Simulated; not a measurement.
**MgO: Sn on a Mg site**

Aim: put Sn on a Mg site into a supercell of MgO (P6_3/mmc host), relax it, and see where its spin, its levels and any extra charge sit.

Method: DFT PBE, scalar-relativistic, plane waves, PAW.

### 1 Starting point

Symmetry: P6_3/mmc, No. 194, hexagonal system. The conventional cell has a = 3.486 Å, b = 3.486 Å, c = 4.178 Å, α = 90.00°, β = 90.00°, γ = 120.00°. Mg (site symmetry -6m2) has 5 O at 2.01 to 2.09 Å in its first shell of neighbours. O (site symmetry -6m2) is surrounded by 5 Mg at 2.01 to 2.09 Å.

As a file:

```xyz
48
Lattice="5.2296 -3.0193 -4.1780 -5.2296 3.0193 -4.1780 5.2296 9.0579 4.1780" Properties=species:S:1:pos:R:3 pbc="T T T"
Mg    1.7432    1.0064   -5.2226
Mg    1.7432    1.0064   -1.0445
Mg    0.0000    4.0257   -5.2225
Mg    0.0000    4.0257   -1.0445
Mg    3.4864    4.0257   -1.0445
Mg    3.4864    4.0257   -5.2226
Mg    1.7432    7.0450   -1.0445
Mg    6.9728    4.0257   -1.0445
Mg    0.0000   10.0643   -1.0445
Mg    5.2296    7.0450   -1.0445
Mg    3.4864   -2.0129   -5.2226
Mg   -1.7432    1.0064   -5.2226
Mg    5.2296   -1.0064   -3.1335
Mg    0.0000    2.0129   -3.1335
Mg    3.4864    2.0129   -3.1335
Mg   -1.7432    5.0321   -3.1335
Mg    1.7432    5.0322   -3.1335
Mg    1.7432    5.0322    1.0445
Mg    5.2296    5.0322    1.0445
Mg    5.2296    5.0322   -3.1335
Mg    3.4864    8.0514    1.0445
Mg    3.4864    8.0514   -3.1335
Mg   -3.4864    2.0129   -3.1335
Mg    1.7432   -1.0064   -3.1335
O    -3.4864    4.0257   -3.1335
O     1.7432    1.0064   -3.1335
O     5.2296    1.0064   -3.1335
O     0.0000    4.0257   -3.1335
O     3.4864    4.0257   -3.1335
O     3.4864    4.0257    1.0445
O     1.7432    7.0450   -3.1335
O     1.7432    7.0450    1.0445
O     5.2296    7.0450    1.0445
O     5.2296    7.0450   -3.1335
O    -1.7432    1.0064   -3.1335
O     3.4864   -2.0129   -3.1335
O     0.0000    2.0129   -5.2226
O     0.0000    2.0129   -1.0445
O     3.4864    2.0129   -1.0445
O     3.4864    2.0129   -5.2225
O     1.7432    5.0322   -1.0445
O     1.7432    5.0322   -5.2226
O     0.0000    8.0514   -1.0445
O     5.2296    5.0322   -1.0445
O     8.7159    5.0321   -1.0445
O     3.4864    8.0514   -1.0445
O     1.7432   -1.0064   -5.2226
O    -3.4864    2.0129   -5.2226
```

The runs take a perfect supercell of 48 atoms; the defect goes to fractional position (0.792, 0.625, 0.167).

### 2 The perfect supercell

input.yaml reads:

```yaml
crystal:
  lattice:
    - [5.229567, -3.019292, -4.178041]
    - [-5.229567, 3.019292, -4.178041]
    - [5.229567, 9.057875, 4.17804]
  atoms:
    - { symbol: Mg, position: [0.791667, 0.625001, 0.166667] }
    - { symbol: Mg, position: [0.291667, 0.125001, 0.166667] }
    - { symbol: Mg, position: [0.624999, 0.958333, 0.333333] }
    - { symbol: Mg, position: [0.124999, 0.458333, 0.333333] }
    - { symbol: Mg, position: [0.458333, 0.291667, 0.5] }
    - { symbol: Mg, position: [0.958333, 0.791667, 0.5] }
    - { symbol: Mg, position: [0.291667, 0.625001, 0.666667] }
    - { symbol: Mg, position: [0.791667, 0.125001, 0.666667] }
    - { symbol: Mg, position: [0.124999, 0.958333, 0.833333] }
    - { symbol: Mg, position: [0.624999, 0.458333, 0.833333] }
    - { symbol: Mg, position: [0.958333, 0.291667, 0.0] }
    - { symbol: Mg, position: [0.458333, 0.791667, 0.0] }
    - { symbol: Mg, position: [0.875001, 0.041667, 0.166667] }
    - { symbol: Mg, position: [0.375001, 0.541667, 0.166667] }
    - { symbol: Mg, position: [0.708333, 0.374999, 0.333333] }
    - { symbol: Mg, position: [0.208333, 0.874999, 0.333333] }
    - { symbol: Mg, position: [0.541667, 0.708333, 0.5] }
    - { symbol: Mg, position: [0.041667, 0.208333, 0.5] }
    - { symbol: Mg, position: [0.375001, 0.041667, 0.666667] }
    - { symbol: Mg, position: [0.875001, 0.541667, 0.666667] }
    - { symbol: Mg, position: [0.208333, 0.374999, 0.833333] }
    - { symbol: Mg, position: [0.708333, 0.874999, 0.833333] }
    - { symbol: Mg, position: [0.041667, 0.708333, 0.0] }
    - { symbol: Mg, position: [0.541667, 0.208333, 0.0] }
    - { symbol: O, position: [0.041667, 0.875001, 0.166667] }
    - { symbol: O, position: [0.541667, 0.375001, 0.166667] }
    - { symbol: O, position: [0.874999, 0.208333, 0.333333] }
    - { symbol: O, position: [0.374999, 0.708333, 0.333333] }
    - { symbol: O, position: [0.708333, 0.541667, 0.5] }
    - { symbol: O, position: [0.208333, 0.041667, 0.5] }
    - { symbol: O, position: [0.541667, 0.875001, 0.666667] }
    - { symbol: O, position: [0.041667, 0.375001, 0.666667] }
    - { symbol: O, position: [0.374999, 0.208333, 0.833333] }
    - { symbol: O, position: [0.874999, 0.708333, 0.833333] }
    - { symbol: O, position: [0.208333, 0.541667, 0.0] }
    - { symbol: O, position: [0.708333, 0.041667, 0.0] }
    - { symbol: O, position: [0.625001, 0.791667, 0.166667] }
    - { symbol: O, position: [0.125001, 0.291667, 0.166667] }
    - { symbol: O, position: [0.458333, 0.124999, 0.333333] }
    - { symbol: O, position: [0.958333, 0.624999, 0.333333] }
    - { symbol: O, position: [0.291667, 0.458333, 0.5] }
    - { symbol: O, position: [0.791667, 0.958333, 0.5] }
    - { symbol: O, position: [0.125001, 0.791667, 0.666667] }
    - { symbol: O, position: [0.625001, 0.291667, 0.666667] }
    - { symbol: O, position: [0.958333, 0.124999, 0.833333] }
    - { symbol: O, position: [0.458333, 0.624999, 0.833333] }
    - { symbol: O, position: [0.791667, 0.458333, 0.0] }
    - { symbol: O, position: [0.291667, 0.958333, 0.0] }
basis:
  ecutwfc: 420
  fft_grid_basis: typed
kpoints:
  mp_grid: { grid: [2, 2, 2] }
hamiltonian:
  xc: pbe
  pseudopotentials: { kind: paw }
scf:
  occupations: { method: gaussian, width: 0.05 }
output:
  forces: true
  stress: false
  eigenvalues: true
  bader: false
  write_density: true
  volumetric_format: npy
```

Launch:

```sh
$ dft run input.yaml --threads 4 --pin off --max-ram 10240MiB --backend cpu --events-out ev --progress --plain --runs-dir out
```

Standard output (excerpt; [...] marks lines left out):

```text
Warning: the atoms were moved onto the symmetric positions of the space group found under crystal.symmetry.tolerance 1.0e-5 (fractional; no operation is sought that the atoms, as they stand in a round, miss by more than twice it, and no atom is moved by as much as it), and the run uses [...]
Warning: RAYON_NUM_THREADS=4 ignored (pool sized by the plan → 4); use --threads N
[...]
Pseudopotentials: kind: paw
Pseudopotential: Mg, paw, valence charge 10, recommended cutoff 420 eV (normal), Mg.paw
Pseudopotential: O, paw, valence charge 6, recommended cutoff 420 eV (normal), O.paw
Functional definition: PBE
[...]
Crystal: 48 atoms, lattice volume = 527.756 Å³
Basis set: ecut = 420 eV, 10319 PW (Γ), exchange–correlation on 100×100×160 points (8 copies of the dense FFT grid, shifted against one another)
[...]
SCF iter   1: F=—  HF=-59857.404976 eV  |F-HF|=—  |Δ(HF+E_count)|=         —  Δρ=1.13e-3  dr2=2.96e-3  ethr=1.77e-3  ⟨swp⟩=6.0  Hψ=5023  notcnv=0  defer=27
[...]
SCF iter   6: F=-59857.407405 eV  HF=-59857.407405 eV  |F-HF|=1.16e-7  |Δ(HF+E_count)|=   1.94e-6  Δρ=3.79e-6  dr2=6.46e-8  ethr=2.60e-11  ⟨swp⟩=9.4  Hψ=4510  notcnv=0
[...]
SCF converged after 6 iterations
Free energy (F): -59857.407405 eV
[...]
E sigma→0 (E₀):  -59857.407405 eV
Fermi energy:    7.940187 eV
[...]
--- Forces (eV/Å), atoms counted from 1 ---
  atom   1  Mg    -0.00009328     0.00005386    -0.00000000
  atom   2  Mg    -0.00009328     0.00005386    -0.00000000
  atom   3  Mg    -0.00009328     0.00005386    -0.00000000
  atom   4  Mg    -0.00009328     0.00005386    -0.00000000
  atom   5  Mg    -0.00009328     0.00005386    -0.00000000
  atom   6  Mg    -0.00009328     0.00005386    -0.00000000
  atom   7  Mg    -0.00009328     0.00005386    -0.00000000
  atom   8  Mg    -0.00009328     0.00005386    -0.00000000
[...]
--- Band table (eV; the first three rows and the last of 5) ---
[...]
```

Wall time 10 s (4 threads of Arm Neoverse V1, shared host); peak memory 2.4 GiB.

### 3 Relaxing the defect cell

Atoms within 3.2 Å of the site are nudged at random by about 0.03 Å, and the nearest get small starting moments, so that symmetry and spin can break.

input.yaml: that of step 2 with these lines changed.

```diff
@@ -6,3 +6,3 @@
   atoms:
-    - { symbol: Mg, position: [0.791667, 0.625001, 0.166667] }
+    - { symbol: Sn, position: [0.7930447721, 0.6332505102, 0.1704834015], spin: 0.5 }
     - { symbol: Mg, position: [0.291667, 0.125001, 0.166667] }
@@ -18,6 +18,6 @@
     - { symbol: Mg, position: [0.458333, 0.791667, 0.0] }
-    - { symbol: Mg, position: [0.875001, 0.041667, 0.166667] }
-    - { symbol: Mg, position: [0.375001, 0.541667, 0.166667] }
-    - { symbol: Mg, position: [0.708333, 0.374999, 0.333333] }
-    - { symbol: Mg, position: [0.208333, 0.874999, 0.333333] }
+    - { symbol: Mg, position: [0.8743364238, 0.0395353329, 0.16349374] }
+    - { symbol: Mg, position: [0.3780461045, 0.5454902723, 0.1705408437] }
+    - { symbol: Mg, position: [0.710068914, 0.3768769077, 0.3353044365] }
+    - { symbol: Mg, position: [0.2149206544, 0.8789935474, 0.3345358517] }
     - { symbol: Mg, position: [0.541667, 0.708333, 0.5] }
@@ -28,6 +28,6 @@
     - { symbol: Mg, position: [0.708333, 0.874999, 0.833333] }
-    - { symbol: Mg, position: [0.041667, 0.708333, 0.0] }
-    - { symbol: Mg, position: [0.541667, 0.208333, 0.0] }
-    - { symbol: O, position: [0.041667, 0.875001, 0.166667] }
-    - { symbol: O, position: [0.541667, 0.375001, 0.166667] }
+    - { symbol: Mg, position: [0.0430432597, 0.705145172, -0.0007006464] }
+    - { symbol: Mg, position: [0.5462694155, 0.2149281943, 0.0033650665] }
+    - { symbol: O, position: [0.042950726, 0.8803319371, 0.1681310978], spin: 0.5 }
+    - { symbol: O, position: [0.5405768461, 0.3737290303, 0.1635428191], spin: 0.5 }
     - { symbol: O, position: [0.874999, 0.208333, 0.333333] }
@@ -42,6 +42,6 @@
     - { symbol: O, position: [0.708333, 0.041667, 0.0] }
-    - { symbol: O, position: [0.625001, 0.791667, 0.166667] }
+    - { symbol: O, position: [0.6258647521, 0.7839947028, 0.1628353189], spin: 0.5 }
     - { symbol: O, position: [0.125001, 0.291667, 0.166667] }
     - { symbol: O, position: [0.458333, 0.124999, 0.333333] }
-    - { symbol: O, position: [0.958333, 0.624999, 0.333333] }
+    - { symbol: O, position: [0.9584141449, 0.6273161494, 0.3326818765], spin: 0.5 }
     - { symbol: O, position: [0.291667, 0.458333, 0.5] }
@@ -52,4 +52,6 @@
     - { symbol: O, position: [0.458333, 0.624999, 0.833333] }
-    - { symbol: O, position: [0.791667, 0.458333, 0.0] }
+    - { symbol: O, position: [0.8038496255, 0.4623342499, 0.0048407552], spin: 0.5 }
     - { symbol: O, position: [0.291667, 0.958333, 0.0] }
+magnetization:
+  spin_polarized: true
 basis:
@@ -67,5 +69,10 @@
   stress: false
-  eigenvalues: true
+  eigenvalues: false
   bader: false
-  write_density: true
+  write_density: false
   volumetric_format: npy
+  populations: true
+relax:
+  adjacent_minimum: "off"
+  max_steps: 30
+  f_tol: 0.05
```

Launch:

```sh
$ dft run input.yaml --threads 4 --pin off --max-ram 10240MiB --backend cpu --events-out ev --progress --plain --runs-dir out
```

Standard output:

```text
settings of this run that can trade accuracy for cost: output.eigenvalues: false. Do not mix this run's numbers with those of runs without the same settings; the input reference describes each key
Warning: RAYON_NUM_THREADS=4 ignored (pool sized by the plan → 4); use --threads N
Engine: dft, aarch64-unknown-linux-gnu
[... 1 set-up line as earlier in the session ...]
Pseudopotential: Sn, paw, valence charge 14, recommended cutoff 420 eV (normal), Sn.paw
[... 3 set-up lines as earlier in the session ...]
  parameter kappa = 0.804
  parameter beta = 0.06672455060314922
  exchange = pbe_x(kappa = kappa, mu = beta*pi^2/3)
  correlation = pbe_c(beta = beta)
Crystal: 48 atoms, lattice volume = 527.756 Å³
Basis set: ecut = 420 eV, 10319 PW (Γ), exchange–correlation on 100×100×160 points (8 copies of the dense FFT grid, shifted against one another)
Bands: 244, of which v1, the nominal top of the filled ones, is band 194 counted from 1 (193 counted from 0)
Symmetry: 1 space group operations
Space group: P1 (ITA 1), of the structure as read, at distance tolerance 8.1e-5 Å
Magnetic group: BNS 1.1 (UNI 1), of the structure as read, at distance tolerance 8.1e-5 Å
k-points: 8
Non-local potential: Sn, projectors of the file, l = 0: 2, l = 1: 2, l = 2: 2, l = 3: 2
Non-local potential: Mg, projectors of the file, l = 0: 3, l = 1: 2, l = 2: 1
Non-local potential: O, projectors of the file, l = 0: 2, l = 1: 2, l = 2: 1
PAW form: soft (Blöchl's): semilocal exchange-correlation on the pseudo side does not see the compensation charge
PAW one-centre angular grid: Sn, 590 points (default); XC on 64 Gauss nodes
PAW one-centre angular grid: Mg, 110 points (default); XC on 64 Gauss nodes
PAW one-centre angular grid: O, 110 points (default); XC on 64 Gauss nodes
Initial density: superposition of atomic densities (chi_scale 0.1, normalization cell, long waves kept (reshape's long-wave potential 0.13 eV rms))
Starting moments: Σ|m| = 3 μB on 6 of 48 sites
Initial wavefunctions: pseudopotential atomic-orbital guess
Functional: x = pbe(κ = 0.804, μ = 0.2195149727645171), c = pbe(β = 0.06672455060314922)
SCF iter   1: F=—  HF=-63955.189459 eV  |F-HF|=—  |Δ(HF+E_count)|=         —  Δρ=3.85e-2 (↑3.68e-2 ↓3.85e-2)  dr2=2.30e1  dr2_m=9.07e-1  M=0.238 μB ∫|m|=0.600 μB  β_m=0.30  ethr=3.10e-3  ⟨swp⟩=6.1  Hψ=15075  notcnv=0  defer=161
preconditioner: auto → Resta (q_TF=auto, 2.592 Å⁻¹)  ε∞=3.2  [insulator: Δε(μ)=0.109 eV  Ē_g=15.250 eV  σ=0.050 eV  W_gap=0.87  n_scr=150 (ndim 8)  ℏωp=22.5 eV  f_vac=0.000  D(μ)=1.17/eV (n_scr^D=2)  ε∞_Penn≈3.2]
spin=Collinear: Resta preconditioning applied to the charge; magnetization (m = ρ↑ − ρ↓) channel mixes plain (no charge-response kernel on spin).
SCF iter   2: F=—  HF=-63951.932704 eV  |F-HF|=—  |Δ(HF+E_count)|=    3.26e0  Δρ=2.71e-2 (↑2.55e-2 ↓2.71e-2)  dr2=1.10e1  dr2_m=4.86e-1  M=0.246 μB ∫|m|=0.515 μB  β_m=0.30  ethr=3.10e-3  ⟨swp⟩=2.0  Hψ=4591  notcnv=0  defer=699
SCF iter   3: F=—  HF=-63950.121536 eV  |F-HF|=—  |Δ(HF+E_count)|=    1.81e0  Δρ=1.16e-2 (↑1.10e-2 ↓1.16e-2)  dr2=1.25e0  dr2_m=3.11e-1  M=0.004 μB ∫|m|=0.364 μB  β_m=0.30  ethr=2.84e-3  ⟨swp⟩=3.2  Hψ=6292  notcnv=0  defer=696
SCF iter   4: F=—  HF=-63950.139514 eV  |F-HF|=—  |Δ(HF+E_count)|=   1.80e-2  Δρ=7.49e-3 (↑7.49e-3 ↓5.75e-3)  dr2=1.77e-1  dr2_m=1.65e-1  M=0.049 μB ∫|m|=0.280 μB  β_m=0.30  ethr=3.22e-4  ⟨swp⟩=2.5  Hψ=5961  notcnv=0  defer=691
SCF iter   5: F=—  HF=-63950.158526 eV  |F-HF|=—  |Δ(HF+E_count)|=   1.90e-2  Δρ=4.82e-3 (↑4.82e-3 ↓4.66e-3)  dr2=6.26e-2  dr2_m=9.29e-2  M=0.029 μB ∫|m|=0.221 μB  β_m=0.30  ethr=4.57e-5  ⟨swp⟩=2.1  Hψ=4622  notcnv=0  defer=691
SCF iter   6: F=—  HF=-63950.193311 eV  |F-HF|=—  |Δ(HF+E_count)|=   3.48e-2  Δρ=3.42e-3 (↑3.16e-3 ↓3.42e-3)  dr2=6.88e-3  dr2_m=4.98e-2  M=0.053 μB ∫|m|=0.180 μB  β_m=0.30  ethr=1.61e-5  ⟨swp⟩=2.0  Hψ=6426  notcnv=0  defer=691
[... 117 lines left out ...]
    - { symbol: Mg, position: [0.3781516039876037, 0.043099856419590715, 0.6705282352453956] }
    - { symbol: Mg, position: [0.8783438730383689, 0.5432952521705752, 0.6705246929055297] }
    - { symbol: Mg, position: [0.20390225768210793, 0.3748744577083254, 0.8281969568123535] }
    - { symbol: Mg, position: [0.7042385865860307, 0.875213245844875, 0.8281951209764342] }
    - { symbol: Mg, position: [0.040792584902186624, 0.7136781605249078, -0.0021840572264727465] }
    - { symbol: Mg, position: [0.5350607382249639, 0.2079480142701253, -0.002177444978325574] }
    - { symbol: O, position: [0.05903946412774408, 0.8895319448588184, 0.16795114744893894] }
    - { symbol: O, position: [0.5293166603048695, 0.3598510958340851, 0.16794385644150434] }
    - { symbol: O, position: [0.8803791415084559, 0.19875874532736948, 0.3318508410993878] }
    - { symbol: O, position: [0.3840168217414235, 0.7023858792433484, 0.3318440095486571] }
    - { symbol: O, position: [0.7132056155071118, 0.5413006907585043, 0.5045657914980802] }
    - { symbol: O, position: [0.2141884097492388, 0.04228478793555082, 0.5045683922098183] }
    - { symbol: O, position: [0.5392766715029669, 0.873696857535833, 0.6623772427043529] }
    - { symbol: O, position: [0.03959632176093489, 0.37401835109409987, 0.6623802116706836] }
    - { symbol: O, position: [0.37369712085600326, 0.21390925559650228, 0.8336008862814972] }
    - { symbol: O, position: [0.8706042370083726, 0.710817091617922, 0.8335982280638234] }
    - { symbol: O, position: [0.19728872720415383, 0.5395460111568054, -0.008129912995337774] }
    - { symbol: O, position: [0.7032439739829117, 0.0454963040553506, -0.008128164501909785] }
    - { symbol: O, position: [0.594131942562218, 0.8105132822456879, 0.15371506835680945] }
    - { symbol: O, position: [0.12052643937218145, 0.290852773414356, 0.16046001713432934] }
    - { symbol: O, position: [0.46598522956682376, 0.12466957004920606, 0.3397287234098729] }
    - { symbol: O, position: [0.9975421861095461, 0.617593797874942, 0.36419449805508514] }
    - { symbol: O, position: [0.29991291456432045, 0.45269521759579, 0.5016809068598581] }
    - { symbol: O, position: [0.7955164709303193, 0.9567090033700839, 0.5012961768511439] }
    - { symbol: O, position: [0.12919661684576825, 0.7951801307584776, 0.6734604353046487] }
    - { symbol: O, position: [0.6289152079685739, 0.29324741700872226, 0.6712444359317432] }
    - { symbol: O, position: [0.9545718790894306, 0.12516872761297448, 0.8288203594436716] }
    - { symbol: O, position: [0.45343400239106213, 0.625309177326774, 0.8278242117862189] }
    - { symbol: O, position: [0.7880835554929869, 0.4632869157168024, 0.00045005750227146424] }
    - { symbol: O, position: [0.2850009003129103, 0.9617107791993301, -0.0042135200614279444] }
--- Löwdin populations: 48 sites ---
  site symbol       q [e]    m [muB]
     0     Sn     13.3110     0.0000
     1     Mg      8.4546    -0.0000
     2     Mg      8.4652     0.0000
     3     Mg      8.4569     0.0000
     4     Mg      8.4556    -0.0000
     5     Mg      8.4637     0.0000
     6     Mg      8.4545    -0.0000
     7     Mg      8.4555    -0.0000
     8     Mg      8.4542    -0.0000
     9     Mg      8.4562    -0.0000
    10     Mg      8.4577    -0.0000
    11     Mg      8.4553    -0.0000
    12     Mg      8.4533    -0.0000
    13     Mg      8.4533    -0.0000
    14     Mg      8.4549     0.0000
    15     Mg      8.4549     0.0000
    16     Mg      8.4552     0.0000
    17     Mg      8.4552     0.0000
    18     Mg      8.4559    -0.0000
    19     Mg      8.4559    -0.0000
    20     Mg      8.4556    -0.0000
    21     Mg      8.4556    -0.0000
    22     Mg      8.4538    -0.0000
    23     Mg      8.4538    -0.0000
    24      O      7.2509    -0.0000
    25      O      7.2509    -0.0000
    26      O      7.4031     0.0000
    27      O      7.4031     0.0000
    28      O      7.4054     0.0000
    29      O      7.4054     0.0000
    30      O      7.4051    -0.0000
    31      O      7.4051    -0.0000
    32      O      7.4047    -0.0000
    33      O      7.4047    -0.0000
    34      O      7.4031    -0.0000
    35      O      7.4030    -0.0000
    36      O      7.2525     0.0000
    37      O      7.3999    -0.0000
    38      O      7.4007    -0.0000
    39      O      7.2663     0.0000
    40      O      7.4083    -0.0000
    41      O      7.3990     0.0000
    42      O      7.4073    -0.0000
    43      O      7.4059    -0.0000
    44      O      7.4069    -0.0000
    45      O      7.4059    -0.0000
    46      O      7.2130    -0.0000
    47      O      7.4102    -0.0000
  spilling = 0.008458 (of n_electrons = 388.000000)
settings of this run that can trade accuracy for cost: output.eigenvalues: false. Do not mix this run's numbers with those of runs without the same settings; the input reference describes each key
```

It took 9.3 min on 4 threads of Arm Neoverse V1, shared host; peak memory 3.2 GiB.

| step | energy from step 1 (eV) | largest force component (eV/Å) |
| --- | --- | --- |
| 1 | 0.000 | 3.772 |
| 2 | -1.207 | 1.835 |
| 3 | -1.791 | 0.646 |
| 4 | -1.852 | 0.043 |
| 5 | -1.852 | 0.043 |
| 6 | -1.852 | 0.010 |
| 7 | -1.852 | 0.008 |
| 8 | -1.852 | 0.008 |
| 9 | -1.852 | 0.007 |
| 10 | -1.852 | 0.013 |
| 11 | -1.853 | 0.072 |
| 12 | -1.846 | 0.243 |
| 13 | -1.859 | 0.053 |
| 14 | -1.864 | 0.093 |
| 15 | -1.866 | 0.061 |
| 16 | -1.867 | 0.018 |

(Part 1 of 3 ends here.)
